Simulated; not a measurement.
**C₅H₈O₂: a spread of methods and bases**

How do the results and run time of C₅H₈O₂ respond when the settings are drawn wide?

Program: an electronic-structure code, Gaussian basis. Level of theory: the settings change from run to run. These are calculated values, not measurements.

## Step 1: The relaxed structure

An earlier PBE0-D4 in a triple-zeta def2 set relaxation fixed the geometry.

15 atoms, charge 0, spin multiplicity 1.

Atoms are counted from 1 here; the program's logs count them from 0.

Bond lengths: C1–C2 1.331 Å, C1–H8 1.082 Å, C1–H9 1.085 Å, C2–C3 1.498 Å, C2–C5 1.485 Å, C3–C4 1.525 Å, C3–H10 1.093 Å, C3–H11 1.093 Å, C4–H12 1.091 Å, C4–H13 1.092 Å, C4–H14 1.093 Å, C5–O6 1.205 Å, C5–O7 1.345 Å, O7–H15 0.967 Å. Angles: C2–C1–H8 121.6°, C2–C1–H9 120.7°, H8–C1–H9 117.7°, C1–C2–C3 123.8°, C1–C2–C5 120.5°, C3–C2–C5 115.7°, C2–C3–C4 112.8°, C2–C3–H10 108.8°, C2–C3–H11 108.5°, C4–C3–H10 109.1°, C4–C3–H11 110.0°, H10–C3–H11 107.5°, C3–C4–H12 110.9°, C3–C4–H13 110.6°, C3–C4–H14 110.9°, H12–C4–H13 107.9°, H12–C4–H14 108.4°, H13–C4–H14 108.1° and more.

## Step 2: B97M-V/def2-TZVPP

in.yaml

```yaml
crystal:
  periodic: [false, false, false]
  atoms:
    - {symbol: C, position_ang: [-0.102496, 0.786991, 1.685308]}
    - {symbol: C, position_ang: [0.009703, 0.495628, 0.391587]}
    - {symbol: C, position_ang: [1.121221, -0.325867, -0.184912]}
    - {symbol: C, position_ang: [0.670226, -1.722779, -0.599171]}
    - {symbol: C, position_ang: [-0.994825, 0.992723, -0.582543]}
    - {symbol: O, position_ang: [-0.898195, 0.857477, -1.776069]}
    - {symbol: O, position_ang: [-2.039756, 1.626804, -0.021796]}
    - {symbol: H, position_ang: [-0.927890, 1.374372, 2.065459]}
    - {symbol: H, position_ang: [0.640632, 0.442603, 2.396310]}
    - {symbol: H, position_ang: [1.526678, 0.192252, -1.058329]}
    - {symbol: H, position_ang: [1.921454, -0.396402, 0.556040]}
    - {symbol: H, position_ang: [-0.109182, -1.669387, -1.360674]}
    - {symbol: H, position_ang: [1.507007, -2.288816, -1.013963]}
    - {symbol: H, position_ang: [0.277955, -2.276129, 0.257442]}
    - {symbol: H, position_ang: [-2.602530, 1.910529, -0.754698]}
basis:
  gaussian: {orbitals: def2-TZVPP}
hamiltonian: {xc: {name: B97M-V}}
```

Launch:

```
dft run in.yaml --threads 2 --pin off --events-out ev --progress --plain --max-ram 22528MiB --backend cuda --devices 0, --max-vram 18GiB
```

Standard output:

```text
Functional definition: B97M-V
  name "B97M-V"
  cite "Mardirossian & Head-Gordon, J. Chem. Phys. 142, 074111 (2015) doi:10.1063/1.4907719"
  cite "Becke, J. Chem. Phys. 107, 8554 (1997) doi:10.1063/1.475007"
  cite "Vydrov & Van Voorhis, J. Chem. Phys. 133, 244103 (2010) doi:10.1063/1.3521275"
  # Of w^i u^j: cxij and so on, Table III.
  parameter cx00 = 1.000
  parameter cx01 = 1.308
  parameter cx02 = 1.901
  parameter cx10 = 0.416
  parameter cx11 = 3.070
  parameter css00 = 1.000
  parameter css02 = -1.855
  parameter css10 = -5.668
  parameter css32 = -20.497
  parameter css42 = -20.364
  parameter cos00 = 1.000
  parameter cos01 = 1.573
  parameter cos03 = -6.298
  parameter cos10 = 2.535
  parameter cos32 = -6.427
  parameter b = 6.0
  parameter c = 0.01
  gx(w, u) = cx00 + cx01*u + cx02*u^2 + (cx10 + cx11*u)*w
  gss(w, u) = css00 + css02*u^2 + css10*w + (css32*w^3 + css42*w^4)*u^2
  gos(w, u) = cos00 + cos01*u + cos03*u^3 + cos10*w + cos32*w^3*u^2
  exchange = spin_sum(e_x_unif_s*gx(b97_w, b97_u_x))
  correlation = spin_sum(e_c_pw_mod_same_spin*gss(b97_w, b97_u_same))
      + integral(e_c_pw_mod_opposite_spin*gos(b97_w_opposite, b97_u_opposite)) + vv10(b, c)
1674 factors; their error is unknown
mean field evaluation 1: about -9398.6061 eV, gradient 8.1e1 eV
mean field evaluation 2: about -9384.6682 eV, gradient 1.1e2 eV
mean field evaluation 4: about -9412.3006 eV, gradient 1.1e1 eV
mean field evaluation 8: about -9412.5384 eV, gradient 4.3e-1 eV
mean field evaluation 16: about -9412.4945 eV, gradient 2.0e-3 eV
mean field -9412.49447828 eV, -345.9027920587 hartree, gradient 3.5e-5 eV, S^2 0.000000; 0 other end points of the search recorded, 0 dependent functions left out
reference -9412.49454202 eV, -345.9027944011 hartree; 27, 27 occupied and 302, 302 virtual orbitals, 1674 factors
Total energy: -9412.49454202 eV, -345.9027944011 hartree
```

It took 4.9 s on 1 × H100 (card shared with other runs) with 2 threads of AMD EPYC 7R13, shared host; peak host memory 0.92 GiB.

## Step 3: B3LYP/cc-pVDZ

This run has atoms shaken by 0.15 Å, D4 dispersion, the search for lower states set to off.

in.yaml

```yaml
crystal:
  periodic: [false, false, false]
  atoms:
    - {symbol: C, position_ang: [-0.135541, 0.704323, 1.497330]}
    - {symbol: C, position_ang: [-0.088979, 0.446162, 0.309794]}
    - {symbol: C, position_ang: [1.167630, -0.215724, -0.541128]}
    - {symbol: C, position_ang: [0.932950, -1.790487, -0.660133]}
    - {symbol: C, position_ang: [-1.059861, 1.078276, -0.373488]}
    - {symbol: O, position_ang: [-0.972305, 1.006804, -1.802100]}
    - {symbol: O, position_ang: [-2.122000, 1.398010, 0.119973]}
    - {symbol: H, position_ang: [-0.966197, 1.198325, 2.111400]}
    - {symbol: H, position_ang: [0.872576, 0.616903, 2.363274]}
    - {symbol: H, position_ang: [1.613052, -0.024521, -0.933530]}
    - {symbol: H, position_ang: [2.173028, -0.336813, 0.593965]}
    - {symbol: H, position_ang: [-0.168023, -1.720275, -1.246904]}
    - {symbol: H, position_ang: [1.580169, -1.997437, -0.828226]}
    - {symbol: H, position_ang: [0.293733, -2.125705, 0.140064]}
    - {symbol: H, position_ang: [-2.543704, 2.145096, -1.067349]}
basis:
  gaussian: {orbitals: cc-pVDZ}
hamiltonian: {xc: {name: B3LYP}, dispersion: d4}
scf: {lower_state_search: off}
```

Launch:

```
dft run in.yaml --threads 2 --pin off --events-out ev --progress --plain --max-ram 22528MiB --backend cpu
```

Standard output, cut to the lines that bear on the results:

```text
Functional definition: B3LYP
  name "B3LYP"
  cite "Stephens, Devlin, Chabalowski & Frisch, J. Phys. Chem. 98, 11623 (1994) doi:10.1021/j100096a001"
  cite "Becke, Phys. Rev. A 38, 3098 (1988) doi:10.1103/PhysRevA.38.3098"
  cite "Lee, Yang & Parr, Phys. Rev. B 37, 785 (1988) doi:10.1103/PhysRevB.37.785"
  cite "Vosko, Wilk & Nusair, Can. J. Phys. 58, 1200 (1980) doi:10.1139/p80-159"
[...]
1634 factors; their error is unknown
[...]
mean field -9383.26419880 eV, -344.8285991008 hartree, gradient 2.7e-6 eV, S^2 0.000000; 0 other end points of the search recorded, 0 dependent functions left out
reference -9383.26446042 eV, -344.8286087154 hartree; 27, 27 occupied and 111, 111 virtual orbitals, 1634 factors
Total energy: -9383.82205389 eV, -344.8490998975 hartree
Checks for a lower state left out: stability, starts, cluster_reference, orbital_swaps, neighbouring_geometries, increment
```

Run time: 2.2 s. Hardware: 2 threads of AMD EPYC 7R13, shared host.

## Step 4: BHLYP/cc-pVTZ

This run has coordinates scaled by 1.25, D4 dispersion.

in.yaml

```yaml
crystal:
  periodic: [false, false, false]
  atoms:
    - {symbol: C, position_ang: [-0.128120, 0.983738, 2.106635]}
    - {symbol: C, position_ang: [0.012129, 0.619535, 0.489484]}
    - {symbol: C, position_ang: [1.401527, -0.407334, -0.231139]}
    - {symbol: C, position_ang: [0.837782, -2.153473, -0.748964]}
    - {symbol: C, position_ang: [-1.243531, 1.240904, -0.728179]}
    - {symbol: O, position_ang: [-1.122743, 1.071846, -2.220087]}
    - {symbol: O, position_ang: [-2.549695, 2.033505, -0.027245]}
    - {symbol: H, position_ang: [-1.159863, 1.717965, 2.581824]}
    - {symbol: H, position_ang: [0.800790, 0.553254, 2.995388]}
    - {symbol: H, position_ang: [1.908347, 0.240315, -1.322911]}
    - {symbol: H, position_ang: [2.401817, -0.495502, 0.695050]}
    - {symbol: H, position_ang: [-0.136477, -2.086734, -1.700843]}
    - {symbol: H, position_ang: [1.883759, -2.861021, -1.267454]}
    - {symbol: H, position_ang: [0.347443, -2.845161, 0.321802]}
    - {symbol: H, position_ang: [-3.253163, 2.388162, -0.943372]}
basis:
  gaussian: {orbitals: cc-pVTZ}
hamiltonian: {xc: {name: BHLYP}, dispersion: d4}
output: {forces: true}
```

Launch:

```
dft run in.yaml --threads 2 --pin off --events-out ev --progress --plain --max-ram 22528MiB --backend cuda --devices 0, --max-vram 18GiB
```

Standard output, cut to the lines that bear on the results:

```text
Functional definition: BHLYP
  name "BHLYP"
  cite "Becke, J. Chem. Phys. 98, 1372 (1993) doi:10.1063/1.464304"
  cite "Becke, Phys. Rev. A 38, 3098 (1988) doi:10.1103/PhysRevA.38.3098"
  cite "Lee, Yang & Parr, Phys. Rev. B 37, 785 (1988) doi:10.1103/PhysRevB.37.785"
[...]
1832 factors; their error is unknown
[...]
mean field -9389.65966472 eV, -345.0636281385 hartree, gradient 2.6e-5 eV, S^2 0.000000; 0 other end points of the search recorded, 0 dependent functions left out
[...]
reference -9389.65990030 eV, -345.0636367960 hartree; 27, 27 occupied and 295, 295 virtual orbitals, 1832 factors
Total energy: -9389.96358767 eV, -345.0747971008 hartree
Atom 0 at    -0.128120     0.983738     2.106635 Å, force     0.071972    -0.714089    -3.875975 eV/Å
Atom 1 at     0.012129     0.619535     0.489484 Å, force    -0.478137     0.905659     3.857471 eV/Å
[...]
Atom 5 at    -1.122743     1.071846    -2.220087 Å, force    -1.060857     1.361474    11.767146 eV/Å
Atom 6 at    -2.549695     2.033505    -0.027245 Å, force     1.335255    -1.131032    -6.667772 eV/Å
Atom 7 at    -1.159863     1.717965     2.581824 Å, force     3.812105    -2.735931    -1.990568 eV/Å
Atom 8 at     0.800790     0.553254     2.995388 Å, force    -3.370265     1.505476    -3.506076 eV/Å
Atom 9 at     1.908347     0.240315    -1.322911 Å, force    -2.047751    -2.264352     3.912761 eV/Å
Atom 10 at     2.401817    -0.495502     0.695050 Å, force    -3.759782     0.343969    -3.130517 eV/Å
Atom 11 at    -0.136477    -2.086734    -1.700843 Å, force     3.521454    -0.024544     3.456941 eV/Å
Atom 12 at     1.883759    -2.861021    -1.267454 Å, force    -3.583700     2.704894     1.895426 eV/Å
Atom 13 at     0.347443    -2.845161     0.321802 Å, force     1.785683     2.613736    -3.740766 eV/Å
Atom 14 at    -3.253163     2.388162    -0.943372 Å, force     3.943166    -2.030736     4.325050 eV/Å
Dipole moment:     0.202516    -0.120352     0.569126 e Å
```

Wall time 3.9 s (1 × H100 (card shared with other runs) with 2 threads of AMD EPYC 7R13, shared host); peak host memory 0.87 GiB.

Largest force 11.893 eV/Å, dipole 2.96 D.

## Step 5: LC-wPBE/def2-SVP

This run has a grid of angular degree 11, high accuracy.

in.yaml

```yaml
crystal:
  periodic: [false, false, false]
  atoms:
    - {symbol: C, position_ang: [-0.102496, 0.786991, 1.685308]}
    - {symbol: C, position_ang: [0.009703, 0.495628, 0.391587]}
    - {symbol: C, position_ang: [1.121221, -0.325867, -0.184912]}
    - {symbol: C, position_ang: [0.670226, -1.722779, -0.599171]}
    - {symbol: C, position_ang: [-0.994825, 0.992723, -0.582543]}
    - {symbol: O, position_ang: [-0.898195, 0.857477, -1.776069]}
    - {symbol: O, position_ang: [-2.039756, 1.626804, -0.021796]}
    - {symbol: H, position_ang: [-0.927890, 1.374372, 2.065459]}
    - {symbol: H, position_ang: [0.640632, 0.442603, 2.396310]}
    - {symbol: H, position_ang: [1.526678, 0.192252, -1.058329]}
    - {symbol: H, position_ang: [1.921454, -0.396402, 0.556040]}
    - {symbol: H, position_ang: [-0.109182, -1.669387, -1.360674]}
    - {symbol: H, position_ang: [1.507007, -2.288816, -1.013963]}
    - {symbol: H, position_ang: [0.277955, -2.276129, 0.257442]}
    - {symbol: H, position_ang: [-2.602530, 1.910529, -0.754698]}
basis:
  gaussian: {orbitals: def2-SVP, final_grid: {core_spheres: 5, valence_spheres: 4, degree: 11}}
hamiltonian: {xc: {name: LC-wPBE}}
accuracy: high
output: {forces: true}
```

Launch:

```
dft run in.yaml --threads 2 --pin off --events-out ev --progress --plain --max-ram 22528MiB --backend cpu
```

Standard output, cut to the lines that bear on the results:

```text
Functional definition: LC-wPBE
  name "LC-wPBE"
  cite "Vydrov & Scuseria, J. Chem. Phys. 125, 234109 (2006) doi:10.1063/1.2409292"
  cite "Heyd & Scuseria, J. Chem. Phys. 120, 7274 (2004) doi:10.1063/1.1668634"
  cite "Ernzerhof & Perdew, J. Chem. Phys. 109, 3313 (1998) doi:10.1063/1.476928"
  cite "Perdew, Burke & Ernzerhof, Phys. Rev. Lett. 77, 3865 (1996) doi:10.1103/PhysRevLett.77.3865"
  parent pbe
[...]
3409 factors; integrals over basis functions are off by at most 2.4e-8 eV
747 factors; integrals over basis functions are off by at most 2.1e-9 eV
[...]
mean field -9396.93503740 eV, -345.3309931530 hartree, gradient 3.2e-8 eV, S^2 0.000000; 0 other end points of the search recorded, 0 dependent functions left out
[...]
reference -9396.93503740 eV, -345.3309931530 hartree; 27, 27 occupied and 111, 111 virtual orbitals, 3409 factors
[...]
Atom 5 at    -0.898195     0.857477    -1.776069 Å, force     0.027739    -0.088662     0.070946 eV/Å
Atom 6 at    -2.039756     1.626804    -0.021796 Å, force     0.305607    -0.164217    -0.062340 eV/Å
Atom 7 at    -0.927890     1.374372     2.065459 Å, force    -0.298893     0.207596     0.123619 eV/Å
Atom 8 at     0.640632     0.442603     2.396310 Å, force     0.264314    -0.100075     0.204508 eV/Å
Atom 9 at     1.526678     0.192252    -1.058329 Å, force     0.085115     0.193347    -0.158341 eV/Å
Atom 10 at     1.921454    -0.396402     0.556040 Å, force     0.202681    -0.038092     0.138843 eV/Å
Atom 11 at    -0.109182    -1.669387    -1.360674 Å, force    -0.181714     0.070444    -0.192473 eV/Å
Atom 12 at     1.507007    -2.288816    -1.013963 Å, force     0.181337    -0.157597    -0.126361 eV/Å
Atom 13 at     0.277955    -2.276129     0.257442 Å, force    -0.094247    -0.186553     0.171516 eV/Å
Atom 14 at    -2.602530     1.910529    -0.754698 Å, force    -0.080607     0.056197    -0.114985 eV/Å
Dipole moment:    -0.048942     0.045959     0.310572 e Å
```

Run time: 8 s. Hardware: 2 threads of AMD EPYC 7R13, shared host.

Largest force 0.615 eV/Å, dipole 1.53 D.

## Step 6: wB97X-V/aug-pcseg-2

Set apart from the defaults: atoms shaken by 0.15 Å, a grid of angular degree 23.

in.yaml

```yaml
crystal:
  periodic: [false, false, false]
  atoms:
    - {symbol: C, position_ang: [-0.112436, 0.689218, 1.923064]}
    - {symbol: C, position_ang: [-0.036546, 0.464245, 0.253309]}
    - {symbol: C, position_ang: [1.204692, -0.434643, -0.286736]}
    - {symbol: C, position_ang: [0.668405, -1.703855, -0.918060]}
    - {symbol: C, position_ang: [-1.054713, 1.146117, -0.838560]}
    - {symbol: O, position_ang: [-0.574297, 1.176681, -1.901919]}
    - {symbol: O, position_ang: [-1.835839, 1.879063, -0.043123]}
    - {symbol: H, position_ang: [-0.731983, 1.316105, 1.828309]}
    - {symbol: H, position_ang: [0.875145, 0.530677, 2.221383]}
    - {symbol: H, position_ang: [1.281141, 0.272877, -1.096313]}
    - {symbol: H, position_ang: [2.010807, -0.312768, 0.388576]}
    - {symbol: H, position_ang: [-0.106019, -1.741185, -1.026520]}
    - {symbol: H, position_ang: [1.422950, -2.007874, -0.998705]}
    - {symbol: H, position_ang: [0.348077, -2.208624, 0.390294]}
    - {symbol: H, position_ang: [-2.731957, 2.099166, -0.772259]}
basis:
  gaussian: {orbitals: aug-pcseg-2, final_grid: {core_spheres: 8, valence_spheres: 7, degree: 23}}
hamiltonian: {xc: {name: wB97X-V}}
output: {forces: true}
```

Launch:

```
dft run in.yaml --threads 2 --pin off --events-out ev --progress --plain --max-ram 22528MiB --backend cuda --devices 0, --max-vram 18GiB
```

Standard output, cut to the lines that bear on the results:

```text
Functional definition: wB97X-V
  name "wB97X-V"
  cite "Mardirossian & Head-Gordon, Phys. Chem. Chem. Phys. 16, 9904 (2014) doi:10.1039/C3CP54374A"
  cite "Becke, J. Chem. Phys. 107, 8554 (1997) doi:10.1063/1.475007"
  cite "Vydrov & Van Voorhis, J. Chem. Phys. 133, 244103 (2010) doi:10.1063/1.3521275"
[...]
      + integral(e_c_pw_opposite_spin*poly(b97_u_opposite, cos0, cos1)) + vv10(b, c)
1894 factors; their error is unknown
881 factors; integrals over basis functions are off by at most 3.2e-5 eV
[...]
mean field -9395.77934942 eV, -345.2885224033 hartree, gradient 8.9e-5 eV, S^2 0.000000; 0 other end points of the search recorded, 0 dependent functions left out
[...]
reference -9395.77934575 eV, -345.2885222683 hartree; 27, 27 occupied and 479, 479 virtual orbitals, 1894 factors
Total energy: -9395.77934575 eV, -345.2885222683 hartree
[...]
Atom 5 at    -0.574297     1.176681    -1.901919 Å, force    -1.657372     0.785097    -3.770792 eV/Å
Atom 6 at    -1.835839     1.879063    -0.043123 Å, force    -6.109506     1.037943    -5.467417 eV/Å
Atom 7 at    -0.731983     1.316105     1.828309 Å, force    -8.864621     9.367109     1.271541 eV/Å
Atom 8 at     0.875145     0.530677     2.221383 Å, force     0.915438    -0.074417     1.493194 eV/Å
Atom 9 at     1.281141     0.272877    -1.096313 Å, force     1.642307     0.225457    -1.000702 eV/Å
Atom 10 at     2.010807    -0.312768     0.388576 Å, force     0.809067    -0.875374     0.586033 eV/Å
Atom 11 at    -0.106019    -1.741185    -1.026520 Å, force   -26.359146    -1.233855    -6.566824 eV/Å
Atom 12 at     1.422950    -2.007874    -0.998705 Å, force    18.307125   -10.404372    -4.768910 eV/Å
Atom 13 at     0.348077    -2.208624     0.390294 Å, force     1.117133     0.443769    -3.347368 eV/Å
Atom 14 at    -2.731957     2.099166    -0.772259 Å, force     3.675276    -0.271846     3.440331 eV/Å
Dipole moment:    -0.256273     0.132211    -0.087291 e Å
```

Run time: 7.5 s. Hardware: 1 × H100 (card shared with other runs) with 2 threads of AMD EPYC 7R13, shared host; peak host memory 1.2 GiB.

Largest force 27.193 eV/Å, dipole 1.45 D.

## Step 7: HSE06/STO-3G

in.yaml

```yaml
crystal:
  periodic: [false, false, false]
  atoms:
    - {symbol: C, position_ang: [-0.102496, 0.786991, 1.685308]}
    - {symbol: C, position_ang: [0.009703, 0.495628, 0.391587]}
    - {symbol: C, position_ang: [1.121221, -0.325867, -0.184912]}
    - {symbol: C, position_ang: [0.670226, -1.722779, -0.599171]}
    - {symbol: C, position_ang: [-0.994825, 0.992723, -0.582543]}
    - {symbol: O, position_ang: [-0.898195, 0.857477, -1.776069]}
    - {symbol: O, position_ang: [-2.039756, 1.626804, -0.021796]}
    - {symbol: H, position_ang: [-0.927890, 1.374372, 2.065459]}
    - {symbol: H, position_ang: [0.640632, 0.442603, 2.396310]}
    - {symbol: H, position_ang: [1.526678, 0.192252, -1.058329]}
    - {symbol: H, position_ang: [1.921454, -0.396402, 0.556040]}
    - {symbol: H, position_ang: [-0.109182, -1.669387, -1.360674]}
    - {symbol: H, position_ang: [1.507007, -2.288816, -1.013963]}
    - {symbol: H, position_ang: [0.277955, -2.276129, 0.257442]}
    - {symbol: H, position_ang: [-2.602530, 1.910529, -0.754698]}
basis:
  gaussian: {orbitals: STO-3G}
hamiltonian: {xc: {name: HSE06}}
output: {forces: true}
```

Launch:

```
dft run in.yaml --threads 2 --pin off --events-out ev --progress --plain --max-ram 22528MiB --backend cpu
```

Standard output, cut to the lines that bear on the results:

```text
Functional definition: HSE06
  name "HSE06"
  cite "Heyd, Scuseria & Ernzerhof, J. Chem. Phys. 118, 8207 (2003) doi:10.1063/1.1564060"
  cite "Krukau, Vydrov, Izmaylov & Scuseria, J. Chem. Phys. 125, 224106 (2006) doi:10.1063/1.2404663"
  cite "Heyd & Scuseria, J. Chem. Phys. 120, 7274 (2004) doi:10.1063/1.1668634"
  cite "Ernzerhof & Perdew, J. Chem. Phys. 109, 3313 (1998) doi:10.1063/1.476928"
  cite "Perdew, Burke & Ernzerhof, Phys. Rev. Lett. 77, 3865 (1996) doi:10.1103/PhysRevLett.77.3865"
  parent pbe
[...]
  # The whole range is PBE's own exchange, as in plane waves. The composition of these papers is wPBEh.
[...]
612 factors; integrals over basis functions are off by at most 3.9e-5 eV
100 factors; integrals over basis functions are off by at most 1.9e-7 eV
[...]
Atom 5 at    -0.898195     0.857477    -1.776069 Å, force     0.403246    -0.578496    -5.091408 eV/Å
Atom 6 at    -2.039756     1.626804    -0.021796 Å, force    -0.851597     0.766378     4.413616 eV/Å
Atom 7 at    -0.927890     1.374372     2.065459 Å, force    -0.383889     0.289233     0.168195 eV/Å
Atom 8 at     0.640632     0.442603     2.396310 Å, force     0.229311    -0.100935     0.378305 eV/Å
Atom 9 at     1.526678     0.192252    -1.058329 Å, force     0.111459     0.142468    -0.322297 eV/Å
Atom 10 at     1.921454    -0.396402     0.556040 Å, force     0.239947    -0.090049     0.172784 eV/Å
Atom 11 at    -0.109182    -1.669387    -1.360674 Å, force    -0.205382     0.062961    -0.176095 eV/Å
Atom 12 at     1.507007    -2.288816    -1.013963 Å, force     0.203862    -0.093277    -0.076851 eV/Å
Atom 13 at     0.277955    -2.276129     0.257442 Å, force    -0.085748    -0.094963     0.164838 eV/Å
Atom 14 at    -2.602530     1.910529    -0.754698 Å, force    -1.545173     0.745160    -2.440914 eV/Å
Dipole moment:    -0.065503     0.039370     0.138009 e Å
```

Wall time 1.8 s (2 threads of AMD EPYC 7R13, shared host).

Largest force 5.140 eV/Å, dipole 0.76 D.

[end of part 1 of 2]
